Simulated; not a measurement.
# C2H4BClSi: single points with varied inputs, part 2 of 2

Gaussian basis; the settings change from run to run. Earlier steps stand in the parts before.

### 6 PBE-QIDH/ANO-RCC-VTZP

Set apart from the defaults: coordinates scaled by 1.12.

The input, in.yaml:

```yaml
crystal:
  periodic: [false, false, false]
  atoms:
    - {symbol: Si, position_ang: [-1.619960, 0.199209, -0.463785]}
    - {symbol: C, position_ang: [0.317579, -0.039313, 0.236282]}
    - {symbol: C, position_ang: [1.749002, -0.246517, -0.194470]}
    - {symbol: Cl, position_ang: [2.717784, -0.429940, -1.809306]}
    - {symbol: B, position_ang: [1.497801, -0.160103, 1.413240]}
    - {symbol: H, position_ang: [-2.192697, 1.663131, 0.076450]}
    - {symbol: H, position_ang: [-1.671810, 0.153990, -2.124615]}
    - {symbol: H, position_ang: [-2.554124, -1.025524, 0.160958]}
    - {symbol: H, position_ang: [1.855661, -0.166791, 2.686205]}
basis:
  gaussian: {orbitals: ANO-RCC-VTZP}
hamiltonian: {xc: {name: PBE-QIDH}}
```

Launch:

```
dft run in.yaml --threads 2 --pin off --events-out ev --progress --plain --max-ram 4352MiB
```

The log of the run (excerpt; [...] marks lines left out):

```text
Functional definition: PBE-QIDH
  name "PBE-QIDH"
  cite "Brémond, Sancho-García, Pérez-Jiménez & Adamo, J. Chem. Phys. 141, 031101 (2014) doi:10.1063/1.4890314"
  cite "Perdew, Burke & Ernzerhof, Phys. Rev. Lett. 77, 3865 (1996) doi:10.1103/PhysRevLett.77.3865"
[...]
1280 factors; integrals over basis functions are off by at most 1.2e-3 eV
[...]
mean field -23245.21638659 eV, -854.2459460337 hartree, gradient 2.2e-6 eV, S^2 0.000000; 0 other end points of the search recorded, 0 dependent functions left out
13 core orbitals not correlated: weight in the atoms' cores, before any rotation towards them, 1.000 or more for the frozen orbitals, at most 0.000 for the correlated occupied ones
reference -23245.21640669 eV, -854.2459467723 hartree; 13, 13 occupied and 188, 188 virtual orbitals, 1280 factors
second order -22.91406138 eV of doubles, -0.00000000 eV of singles
Total energy: -23252.85442715 eV, -854.5266388469 hartree
Relativity: scalar
```

Run time: 42 s. Hardware: 2 threads of Intel Xeon at 2.50GHz, shared host; peak memory 0.6 GiB.

### 7 BLYP/def2-TZVP

Options: atoms shaken by 0.03 Å, D4 dispersion, high accuracy.

The input, in.yaml:

```yaml
crystal:
  periodic: [false, false, false]
  atoms:
    - {symbol: Si, position_ang: [-1.466583, 0.166815, -0.460583]}
    - {symbol: C, position_ang: [0.259048, -0.045789, 0.232137]}
    - {symbol: C, position_ang: [1.631875, -0.242081, -0.145982]}
    - {symbol: Cl, position_ang: [2.482495, -0.387904, -1.670209]}
    - {symbol: B, position_ang: [1.327203, -0.176321, 1.259542]}
    - {symbol: H, position_ang: [-1.943225, 1.502415, 0.035356]}
    - {symbol: H, position_ang: [-1.527104, 0.082492, -1.919427]}
    - {symbol: H, position_ang: [-2.273339, -0.891075, 0.146189]}
    - {symbol: H, position_ang: [1.677472, -0.135875, 2.407775]}
basis:
  gaussian: {orbitals: def2-TZVP}
hamiltonian: {xc: {name: BLYP}, dispersion: d4}
accuracy: high
output: {forces: true}
```

The command is unchanged.

The log of the run (excerpt; [...] marks lines left out):

```text
Functional definition: BLYP
  name "BLYP"
  cite "Becke, Phys. Rev. A 38, 3098 (1988) doi:10.1103/PhysRevA.38.3098"
  cite "Lee, Yang & Parr, Phys. Rev. B 37, 785 (1988) doi:10.1103/PhysRevB.37.785"
[...]
3336 factors; integrals over basis functions are off by at most 5.6e-9 eV
[...]
mean field -23213.98919460 eV, -853.0983678944 hartree, gradient 5.4e-8 eV, S^2 0.000000; 0 other end points of the search recorded, 0 dependent functions left out
[...]
reference -23213.98925805 eV, -853.0983702261 hartree; 26, 26 occupied and 165, 165 virtual orbitals, 3336 factors
Total energy: -23214.46687138 eV, -853.1159221923 hartree
Atom 0 at    -1.466583     0.166815    -0.460583 Å, force     0.434338     0.500619     0.690010 eV/Å
Atom 1 at     0.259048    -0.045789     0.232137 Å, force     2.325640    -0.412795    -1.186180 eV/Å
Atom 2 at     1.631875    -0.242081    -0.145982 Å, force    -2.460831     0.257449    -1.043095 eV/Å
Atom 3 at     2.482495    -0.387904    -1.670209 Å, force    -0.247892     0.053152     0.723848 eV/Å
Atom 4 at     1.327203    -0.176321     1.259542 Å, force     0.443590     0.215982     1.646259 eV/Å
Atom 5 at    -1.943225     1.502415     0.035356 Å, force     0.000468    -0.193996    -0.181505 eV/Å
Atom 6 at    -1.527104     0.082492    -1.919427 Å, force     0.039767     0.010860    -0.414299 eV/Å
Atom 7 at    -2.273339    -0.891075     0.146189 Å, force    -0.331540    -0.321998     0.125188 eV/Å
Atom 8 at     1.677472    -0.135875     2.407775 Å, force    -0.203539    -0.109272    -0.360226 eV/Å
Dipole moment:    -0.212890     0.016393    -0.046626 e Å
```

It took 39 s on 2 threads of Intel Xeon at 2.50GHz, shared host; peak memory 0.84 GiB.

Largest force 2.685 eV/Å, dipole 1.05 D.

### 8 r2SCANh/def2-TZVPD

This run has D3(BJ) dispersion.

The input, in.yaml:

```yaml
crystal:
  periodic: [false, false, false]
  atoms:
    - {symbol: Si, position_ang: [-1.446393, 0.177865, -0.414094]}
    - {symbol: C, position_ang: [0.283553, -0.035101, 0.210966]}
    - {symbol: C, position_ang: [1.561609, -0.220104, -0.173634]}
    - {symbol: Cl, position_ang: [2.426593, -0.383875, -1.615452]}
    - {symbol: B, position_ang: [1.337322, -0.142949, 1.261821]}
    - {symbol: H, position_ang: [-1.957765, 1.484938, 0.068259]}
    - {symbol: H, position_ang: [-1.492688, 0.137492, -1.896978]}
    - {symbol: H, position_ang: [-2.280468, -0.915647, 0.143713]}
    - {symbol: H, position_ang: [1.656840, -0.148920, 2.398397]}
basis:
  gaussian: {orbitals: def2-TZVPD}
hamiltonian: {xc: {name: r2SCANh}, dispersion: d3bj}
```

Same command.

The log of the run (excerpt; [...] marks lines left out):

```text
Warning: the engine holds no damping parameters fitted to this dispersion correction and functional, so the run takes those fitted to r2scanh beside the three-body term, which d3bj leaves out (hamiltonian.dispersion, under Limitations)
Functional definition: r2SCANh
  name "r2SCANh"
  cite "Bursch, Neugebauer, Ehlert & Grimme, J. Chem. Phys. 156, 134105 (2022) doi:10.1063/5.0086040"
  cite "Furness, Kaplan, Ning, Perdew & Sun, J. Phys. Chem. Lett. 11, 8208 (2020) doi:10.1021/acs.jpclett.0c02405"
  cite "Furness, Kaplan, Ning, Perdew & Sun, J. Phys. Chem. Lett. 11, 9248 (2020) doi:10.1021/acs.jpclett.0c03077"
  parent r2scan
[...]
1272 factors; their error is unknown
[...]
mean field -23212.11798586 eV, -853.0296022415 hartree, gradient 1.3e-5 eV, S^2 0.000000; 0 other end points of the search recorded, 0 dependent functions left out
reference -23212.11800651 eV, -853.0296030007 hartree; 26, 26 occupied and 210, 210 virtual orbitals, 1272 factors
Total energy: -23212.18568086 eV, -853.0320899870 hartree
```

Wall time 18 s (2 threads of Intel Xeon at 2.50GHz, shared host); peak memory 0.5 GiB.

### 9 CAM-B3LYP/def2-TZVP

This run has charge +1, multiplicity 2, coordinates scaled by 0.92, D4 dispersion.

The input, in.yaml:

```yaml
crystal:
  periodic: [false, false, false]
  atoms:
    - {symbol: Si, position_ang: [-1.330682, 0.163636, -0.380967]}
    - {symbol: C, position_ang: [0.260868, -0.032293, 0.194088]}
    - {symbol: C, position_ang: [1.436680, -0.202496, -0.159743]}
    - {symbol: Cl, position_ang: [2.232466, -0.353165, -1.486216]}
    - {symbol: B, position_ang: [1.230336, -0.131513, 1.160875]}
    - {symbol: H, position_ang: [-1.801144, 1.366143, 0.062799]}
    - {symbol: H, position_ang: [-1.373273, 0.126492, -1.745220]}
    - {symbol: H, position_ang: [-2.098031, -0.842395, 0.132216]}
    - {symbol: H, position_ang: [1.524293, -0.137007, 2.206526]}
basis:
  gaussian: {orbitals: def2-TZVP}
total_charge: 1
magnetization: {spin_polarized: true, initial_magnetization: 1}
hamiltonian: {xc: {name: CAM-B3LYP}, dispersion: d4}
output: {forces: true}
```

Same command.

The log of the run (excerpt; [...] marks lines left out):

```text
Functional definition: CAM-B3LYP
  name "CAM-B3LYP"
  cite "Yanai, Tew & Handy, Chem. Phys. Lett. 393, 51 (2004) doi:10.1016/j.cplett.2004.06.011"
  cite "Iikura, Tsuneda, Yanai & Hirao, J. Chem. Phys. 115, 3540 (2001) doi:10.1063/1.1383587"
  cite "Becke, Phys. Rev. A 38, 3098 (1988) doi:10.1103/PhysRevA.38.3098"
  cite "Lee, Yang & Parr, Phys. Rev. B 37, 785 (1988) doi:10.1103/PhysRevB.37.785"
  cite "Vosko, Wilk & Nusair, Can. J. Phys. 58, 1200 (1980) doi:10.1139/p80-159"
[...]
  # Exact exchange under (alpha + beta erf(omega r))/r, Becke's under what is left of 1/r.
[...]
1229 factors; their error is unknown
321 factors; integrals over basis functions are off by at most 2.4e-5 eV
[...]
mean field -23202.34185918 eV, -852.6703362127 hartree, gradient 2.0e-5 eV, S^2 0.755118; 4 other end points of the search recorded, 0 dependent functions left out
[...]
Total energy: -23202.52540894 eV, -852.6770815420 hartree
Atom 0 at    -1.330682     0.163636    -0.380967 Å, force    -3.301355     0.416520    -0.913516 eV/Å
Atom 1 at     0.260868    -0.032293     0.194088 Å, force    -1.916713     0.312387     1.656304 eV/Å
Atom 2 at     1.436680    -0.202496    -0.159743 Å, force     3.167168    -0.710751    -8.677322 eV/Å
Atom 3 at     2.232466    -0.353165    -1.486216 Å, force     2.842616    -0.461294    -2.382646 eV/Å
Atom 4 at     1.230336    -0.131513     1.160875 Å, force    -0.656236     0.361074     8.345034 eV/Å
Atom 5 at    -1.801144     1.366143     0.062799 Å, force    -0.620581     2.361486     0.981674 eV/Å
Atom 6 at    -1.373273     0.126492    -1.745220 Å, force     0.346881    -0.130975    -2.677666 eV/Å
Atom 7 at    -2.098031    -0.842395     0.132216 Å, force    -1.213169    -2.049364     1.120600 eV/Å
Atom 8 at     1.524293    -0.137007     2.206526 Å, force     1.351389    -0.099083     2.547539 eV/Å
Dipole moment:     0.256851    -0.028413     0.192214 e Å
```

Run time: 38 s. Hardware: 2 threads of Intel Xeon at 2.50GHz, shared host; peak memory 0.69 GiB.

Largest force 9.265 eV/Å, ⟨S²⟩ 0.755.

### 10 All runs side by side

| level | charge | multiplicity | geometry | functions | energy (eV) | time |
| --- | --- | --- | --- | --- | --- | --- |
| B2GP-PLYP/def2-TZVPD | 0 | 1 | scaled | 236 | -23252.290 | 2.7 min |
| wB97X/def2-TZVP | 0 | 1 | shaken | 191 | -23211.191 | 23 s |
| r2SCAN/cc-pVTZ | -1 | 2 | relaxed | 214 | -23209.658 | 51 s |
| PBE-QIDH/6-31G* | 0 | 3 | relaxed | 91 | -23190.127 | 61 s |
| PBE-QIDH/ANO-RCC-VTZP | 0 | 1 | scaled | 214 | -23252.854 | 42 s |
| BLYP/def2-TZVP | 0 | 1 | shaken | 191 | -23214.467 | 39 s |
| r2SCANh/def2-TZVPD | 0 | 1 | relaxed | 236 | -23212.186 | 18 s |
| CAM-B3LYP/def2-TZVP | 1 | 2 | scaled | 191 | -23202.525 | 38 s |

### 11 Results

The summary covers parts 1 to 2.

```
quantity                          value
    runs                              8
quickest       r2SCANh/def2-TZVPD, 18 s
 slowest  B2GP-PLYP/def2-TZVPD, 2.7 min
```

What this shows: The runs differ in state or geometry as well as level, so their energies can't be set against each other. B2GP-PLYP/def2-TZVPD took 9 times as long as r2SCANh/def2-TZVPD. The jobs differ in tasks and options as well as level.
